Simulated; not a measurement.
# C2H5Al2N: one molecule under many settings

How do the results and run time of C2H5Al2N respond when the settings are drawn wide?

Method: the settings change from run to run; program: unnamed code, Gaussian basis.

**1. The geometry**

The geometry comes from an earlier relaxation with PBE0-D4 in a triple-zeta def2 set; it is a stationary point, not always the lowest conformer.

SMILES `N[C]1=[C]([AlH2])[AlH]1`, 10 atoms, charge 0, spin multiplicity 1.

Atoms are counted from 1 here; the program's logs count them from 0.

Bond lengths: N1–C2 1.335 Å, N1–H6 1.010 Å, N1–H7 1.003 Å, C2–C3 1.402 Å, C2–Al5 1.870 Å, C3–Al4 1.910 Å, C3–Al5 1.855 Å, Al4–H8 1.589 Å, Al4–H9 1.600 Å, Al5–H10 1.572 Å. Angles: C2–N1–H6 121.2°, C2–N1–H7 121.0°, H6–N1–H7 117.8°, N1–C2–C3 129.3°, N1–C2–Al5 163.4°, C3–C2–Al5 67.3°, C2–C3–Al4 135.0°, C2–C3–Al5 68.5°, Al4–C3–Al5 156.6°, C3–Al4–H8 120.3°, C3–Al4–H9 121.8°, H8–Al4–H9 117.9°, C2–Al5–C3 44.2°, C2–Al5–H10 153.6°, C3–Al5–H10 162.2°.

**2. revPBE0/aug-cc-pVTZ**

Set apart from the defaults: unrestricted orbitals, D4 dispersion.

Input file in.yaml:

```yaml
crystal:
  periodic: [false, false, false]
  atoms:
    - {symbol: N, position_ang: [-0.802426, 1.648002, -0.196432]}
    - {symbol: C, position_ang: [0.047081, 0.727519, -0.659371]}
    - {symbol: C, position_ang: [0.381808, -0.522963, -0.120803]}
    - {symbol: Al, position_ang: [-0.133342, -1.504266, 1.434287]}
    - {symbol: Al, position_ang: [1.298444, -0.193875, -1.700103]}
    - {symbol: H, position_ang: [-1.315503, 1.501317, 0.660728]}
    - {symbol: H, position_ang: [-0.947392, 2.510454, -0.686871]}
    - {symbol: H, position_ang: [0.472562, -2.947343, 1.710229]}
    - {symbol: H, position_ang: [-1.174340, -0.914210, 2.496967]}
    - {symbol: H, position_ang: [2.256107, -0.355733, -2.935630]}
basis:
  gaussian: {orbitals: aug-cc-pVTZ}
magnetization: {spin_polarized: true, initial_magnetization: 0}
hamiltonian: {xc: {name: revPBE0}, dispersion: d4}
```

On the command line:

```
> dft run in.yaml --threads 2 --pin off --events-out ev --progress --plain --max-ram 4352MiB
```

What it wrote:

```text
Functional definition: revPBE0
  name "revPBE0"
  cite "Zhang & Yang, Phys. Rev. Lett. 80, 890 (1998) doi:10.1103/PhysRevLett.80.890"
  cite "Adamo & Barone, J. Chem. Phys. 110, 6158 (1999) doi:10.1063/1.478522"
  cite "Perdew, Burke & Ernzerhof, Phys. Rev. Lett. 77, 3865 (1996) doi:10.1103/PhysRevLett.77.3865"
  parameter a = 0.25
  parameter kappa = 1.245
  parameter beta = 0.06672455060314922
  exchange = (1 - a)*pbe_x(kappa = kappa, mu = beta*pi^2/3) + a*exact_x
  correlation = pbe_c(beta = beta)
1629 factors; their error is unknown
mean field evaluation 1: about -16819.5059 eV, gradient 5.5e1 eV
mean field evaluation 2: about -16750.9116 eV, gradient 1.1e2 eV
mean field evaluation 4: about -16834.2235 eV, gradient 8.7e0 eV
mean field evaluation 8: about -16834.5460 eV, gradient 3.2e-1 eV
mean field evaluation 16: about -16834.5679 eV, gradient 2.1e-4 eV
mean field -16834.56785442 eV, -618.6589577699 hartree, gradient 4.7e-5 eV, S^2 0.000000; 0 other end points of the search recorded, 0 dependent functions left out
reference -16834.56792389 eV, -618.6589603229 hartree; 25, 25 occupied and 328, 328 virtual orbitals, 1629 factors
Total energy: -16835.09624985 eV, -618.6783759441 hartree
```

Run time: 25 s. Hardware: 2 threads of Arm Neoverse V1, shared host; peak memory 1 GiB.

⟨S²⟩ 0.000.

**3. B2PLYP/6-31++G****

in.yaml, as its differences from that of step 2:

```diff
@@ -14,4 +14,3 @@
 basis:
-  gaussian: {orbitals: aug-cc-pVTZ}
-magnetization: {spin_polarized: true, initial_magnetization: 0}
-hamiltonian: {xc: {name: revPBE0}, dispersion: d4}
+  gaussian: {orbitals: "6-31++G**"}
+hamiltonian: {xc: {name: B2PLYP}}
```

Launched as before.

What it wrote:

```text
Functional definition: B2PLYP
  name "B2PLYP"
  cite "Grimme, J. Chem. Phys. 124, 034108 (2006) doi:10.1063/1.2148954"
  cite "Becke, Phys. Rev. A 38, 3098 (1988) doi:10.1103/PhysRevA.38.3098"
  cite "Lee, Yang & Parr, Phys. Rev. B 37, 785 (1988) doi:10.1103/PhysRevB.37.785"
  parameter a = 0.53
  parameter c = 0.27
  exchange = (1 - a)*b88_x + a*exact_x
  correlation = (1 - c)*lyp_c + c*(mp2_os + mp2_ss)
1155 factors; integrals over basis functions are off by at most 1.1e-3 eV
mean field evaluation 1: about -16809.8331 eV, gradient 6.5e1 eV
mean field evaluation 2: about -16810.2140 eV, gradient 6.5e1 eV
mean field evaluation 4: about -16820.7465 eV, gradient 9.9e0 eV
mean field evaluation 8: about -16821.0877 eV, gradient 1.0e0 eV
mean field evaluation 16: about -16821.0908 eV, gradient 2.6e-4 eV
mean field -16821.09080571 eV, -618.1636853650 hartree, gradient 4.2e-6 eV, S^2 0.000000; 0 other end points of the search recorded, 0 dependent functions left out
13 core orbitals not correlated: weight in the atoms' cores, before any rotation towards them, 1.000 or more for the frozen orbitals, at most 0.000 for the correlated occupied ones
reference -16821.09102857 eV, -618.1636935548 hartree; 12, 12 occupied and 108, 108 virtual orbitals, 1155 factors
second order -18.85183374 eV of doubles, -0.00000000 eV of singles
Total energy: -16826.18102368 eV, -618.3507474249 hartree
```

Wall time 5.5 s (2 threads of Arm Neoverse V1, shared host).

**4. revPBE0/def2-TZVP**

This run has atoms shaken by 0.03 Å, D3(BJ) dispersion, relativity set to none, the search for lower states set to off.

Input file in.yaml:

```yaml
crystal:
  periodic: [false, false, false]
  atoms:
    - {symbol: N, position_ang: [-0.795600, 1.618788, -0.152444]}
    - {symbol: C, position_ang: [-0.002877, 0.723076, -0.647105]}
    - {symbol: C, position_ang: [0.376946, -0.485224, -0.132556]}
    - {symbol: Al, position_ang: [-0.072892, -1.533179, 1.440128]}
    - {symbol: Al, position_ang: [1.307624, -0.218829, -1.716856]}
    - {symbol: H, position_ang: [-1.291734, 1.438570, 0.648295]}
    - {symbol: H, position_ang: [-0.929441, 2.470445, -0.663772]}
    - {symbol: H, position_ang: [0.538851, -2.954730, 1.720995]}
    - {symbol: H, position_ang: [-1.141777, -0.872375, 2.548847]}
    - {symbol: H, position_ang: [2.297532, -0.341587, -2.940664]}
basis:
  gaussian: {orbitals: def2-TZVP}
hamiltonian: {xc: {name: revPBE0}, dispersion: d3bj, pseudopotentials: {relativity: none}}
scf: {lower_state_search: off}
output: {forces: true}
```

Launched as before.

What it wrote:

```text
Functional definition: revPBE0
  name "revPBE0"
  cite "Zhang & Yang, Phys. Rev. Lett. 80, 890 (1998) doi:10.1103/PhysRevLett.80.890"
  cite "Adamo & Barone, J. Chem. Phys. 110, 6158 (1999) doi:10.1063/1.478522"
  cite "Perdew, Burke & Ernzerhof, Phys. Rev. Lett. 77, 3865 (1996) doi:10.1103/PhysRevLett.77.3865"
  parameter a = 0.25
  parameter kappa = 1.245
  parameter beta = 0.06672455060314922
  exchange = (1 - a)*pbe_x(kappa = kappa, mu = beta*pi^2/3) + a*exact_x
  correlation = pbe_c(beta = beta)
these checks for a lower state are left out or cut short: stability, starts, cluster_reference, orbital_swaps, neighbouring_geometries, increment
1293 factors; their error is unknown
mean field evaluation 1: about -16820.3530 eV, gradient 7.5e1 eV
mean field evaluation 2: about -16757.8423 eV, gradient 1.5e2 eV
mean field evaluation 4: about -16833.9121 eV, gradient 1.2e1 eV
mean field evaluation 8: about -16834.2069 eV, gradient 1.6e-1 eV
mean field evaluation 16: about -16834.2355 eV, gradient 3.2e-4 eV
mean field -16834.23546740 eV, -618.6467427724 hartree, gradient 5.2e-6 eV, S^2 0.000000; 0 other end points of the search recorded, 0 dependent functions left out
the calculation of the forces begins
reference -16834.23551652 eV, -618.6467445774 hartree; 25, 25 occupied and 172, 172 virtual orbitals, 1293 factors
Total energy: -16834.69419331 eV, -618.6636006386 hartree
Atom 0 at    -0.795600     1.618788    -0.152444 Å, force     0.027288     2.001882    -1.694973 eV/Å
Atom 1 at    -0.002877     0.723076    -0.647105 Å, force     1.999229    -0.685944    -1.911246 eV/Å
Atom 2 at     0.376946    -0.485224    -0.132556 Å, force     0.315688    -2.103988     1.044344 eV/Å
Atom 3 at    -0.072892    -1.533179     1.440128 Å, force    -0.535327     0.956132     0.121702 eV/Å
Atom 4 at     1.307624    -0.218829    -1.716856 Å, force    -0.551358     0.559483     0.310453 eV/Å
Atom 5 at    -1.291734     1.438570     0.648295 Å, force    -1.469416    -0.245744     2.284359 eV/Å
Atom 6 at    -0.929441     2.470445    -0.663772 Å, force    -0.282116     0.113844     0.225068 eV/Å
Atom 7 at     0.538851    -2.954730     1.720995 Å, force     0.087100    -0.192179     0.013857 eV/Å
Atom 8 at    -1.141777    -0.872375     2.548847 Å, force     0.476756    -0.394835    -0.449840 eV/Å
Atom 9 at     2.297532    -0.341587    -2.940664 Å, force    -0.067843    -0.008651     0.056275 eV/Å
Dipole moment:    -0.040508     0.396477    -0.315816 e Å
Checks for a lower state left out: stability, starts, cluster_reference, orbital_swaps, neighbouring_geometries, increment
```

It took 4.8 s on 2 threads of Arm Neoverse V1, shared host.

Largest force 2.850 eV/Å, dipole 2.44 D.

**5. B2GP-PLYP/aug-pcseg-2**

Input file in.yaml:

```yaml
crystal:
  periodic: [false, false, false]
  atoms:
    - {symbol: N, position_ang: [-0.802426, 1.648002, -0.196432]}
    - {symbol: C, position_ang: [0.047081, 0.727519, -0.659371]}
    - {symbol: C, position_ang: [0.381808, -0.522963, -0.120803]}
    - {symbol: Al, position_ang: [-0.133342, -1.504266, 1.434287]}
    - {symbol: Al, position_ang: [1.298444, -0.193875, -1.700103]}
    - {symbol: H, position_ang: [-1.315503, 1.501317, 0.660728]}
    - {symbol: H, position_ang: [-0.947392, 2.510454, -0.686871]}
    - {symbol: H, position_ang: [0.472562, -2.947343, 1.710229]}
    - {symbol: H, position_ang: [-1.174340, -0.914210, 2.496967]}
    - {symbol: H, position_ang: [2.256107, -0.355733, -2.935630]}
basis:
  gaussian: {orbitals: aug-pcseg-2}
hamiltonian: {xc: {name: B2GP-PLYP}}
output: {forces: true}
```

The command is unchanged.

What it wrote:

```text
Functional definition: B2GP-PLYP
  name "B2GP-PLYP"
  cite "Karton, Tarnopolsky, Lamère, Schatz & Martin, J. Phys. Chem. A 112, 12868 (2008) doi:10.1021/jp801805p"
  cite "Becke, Phys. Rev. A 38, 3098 (1988) doi:10.1103/PhysRevA.38.3098"
  cite "Lee, Yang & Parr, Phys. Rev. B 37, 785 (1988) doi:10.1103/PhysRevB.37.785"
  parameter a = 0.65
  parameter c = 0.36
  exchange = (1 - a)*b88_x + a*exact_x
  correlation = (1 - c)*lyp_c + c*(mp2_os + mp2_ss)
2178 factors; integrals over basis functions are off by at most 8.4e-4 eV
mean field evaluation 1: about -16808.9237 eV, gradient 6.2e1 eV
mean field evaluation 2: about -16809.0733 eV, gradient 6.2e1 eV
mean field evaluation 4: about -16818.6436 eV, gradient 8.3e0 eV
mean field evaluation 8: about -16818.8619 eV, gradient 7.4e-1 eV
mean field evaluation 16: about -16818.8638 eV, gradient 5.3e-4 eV
mean field -16818.86376048 eV, -618.0818429623 hartree, gradient 8.4e-6 eV, S^2 0.000000; 0 other end points of the search recorded, 0 dependent functions left out
13 core orbitals not correlated: weight in the atoms' cores, before any rotation towards them, 1.000 or more for the frozen orbitals, at most 0.000 for the correlated occupied ones
reference -16818.86392469 eV, -618.0818489970 hartree; 12, 12 occupied and 328, 328 virtual orbitals, 2178 factors
second order -21.31215714 eV of doubles, -0.00000000 eV of singles
the calculation of the forces begins
Total energy: -16826.53630126 eV, -618.3638036354 hartree
Atom 0 at    -0.802426     1.648002    -0.196432 Å, force    -0.278361     0.269418     0.180637 eV/Å
Atom 1 at     0.047081     0.727519    -0.659371 Å, force     0.186546    -0.101037    -0.185922 eV/Å
Atom 2 at     0.381808    -0.522963    -0.120803 Å, force    -0.020690    -0.069001     0.087320 eV/Å
Atom 3 at    -0.133342    -1.504266     1.434287 Å, force    -0.063706    -0.115560     0.186495 eV/Å
Atom 4 at     1.298444    -0.193875    -1.700103 Å, force     0.152340    -0.001427    -0.216402 eV/Å
Atom 5 at    -1.315503     1.501317     0.660728 Å, force     0.064931     0.043775    -0.128813 eV/Å
Atom 6 at    -0.947392     2.510454    -0.686871 Å, force     0.012139    -0.122981     0.082047 eV/Å
Atom 7 at     0.472562    -2.947343     1.710229 Å, force    -0.062037     0.146843    -0.026578 eV/Å
Atom 8 at    -1.174340    -0.914210     2.496967 Å, force     0.109723    -0.063771    -0.111237 eV/Å
Atom 9 at     2.256107    -0.355733    -2.935630 Å, force    -0.100884     0.013739     0.132454 eV/Å
Dipole moment:    -0.039173     0.429539    -0.294913 e Å
```

Wall time 75 s (2 threads of Arm Neoverse V1, shared host); peak memory 1.7 GiB.

Largest force 0.427 eV/Å, dipole 2.51 D.

**6. PBE/def2-TZVP**

Options: D3(BJ) dispersion.

in.yaml, as its differences from that of step 5:

```diff
@@ -14,4 +14,3 @@
 basis:
-  gaussian: {orbitals: aug-pcseg-2}
-hamiltonian: {xc: {name: B2GP-PLYP}}
-output: {forces: true}
+  gaussian: {orbitals: def2-TZVP}
+hamiltonian: {xc: {name: PBE}, dispersion: d3bj}
```

The command is unchanged.

What it wrote:

```text
Functional definition: PBE
  name "PBE"
  cite "Perdew, Burke & Ernzerhof, Phys. Rev. Lett. 77, 3865 (1996) doi:10.1103/PhysRevLett.77.3865"
  parent pbe
  parameter kappa = 0.804
  parameter beta = 0.06672455060314922
  exchange = pbe_x(kappa = kappa, mu = beta*pi^2/3)
  correlation = pbe_c(beta = beta)
1253 factors; their error is unknown
mean field evaluation 1: about -16806.9581 eV, gradient 8.9e1 eV
mean field evaluation 2: about -16651.7077 eV, gradient 2.0e2 eV
mean field evaluation 4: about -16824.0850 eV, gradient 3.3e1 eV
mean field evaluation 8: about -16826.8383 eV, gradient 4.8e-1 eV
mean field evaluation 16: about -16826.8158 eV, gradient 9.1e-5 eV
mean field -16826.81577678 eV, -618.3740741712 hartree, gradient 4.3e-5 eV, S^2 0.000000; 0 other end points of the search recorded, 0 dependent functions left out
reference -16826.81582957 eV, -618.3740761112 hartree; 25, 25 occupied and 172, 172 virtual orbitals, 1253 factors
Total energy: -16827.03028694 eV, -618.3819572742 hartree
```

Run time: 2.9 s. Hardware: 2 threads of Arm Neoverse V1, shared host.

[end of part 1 of 2]
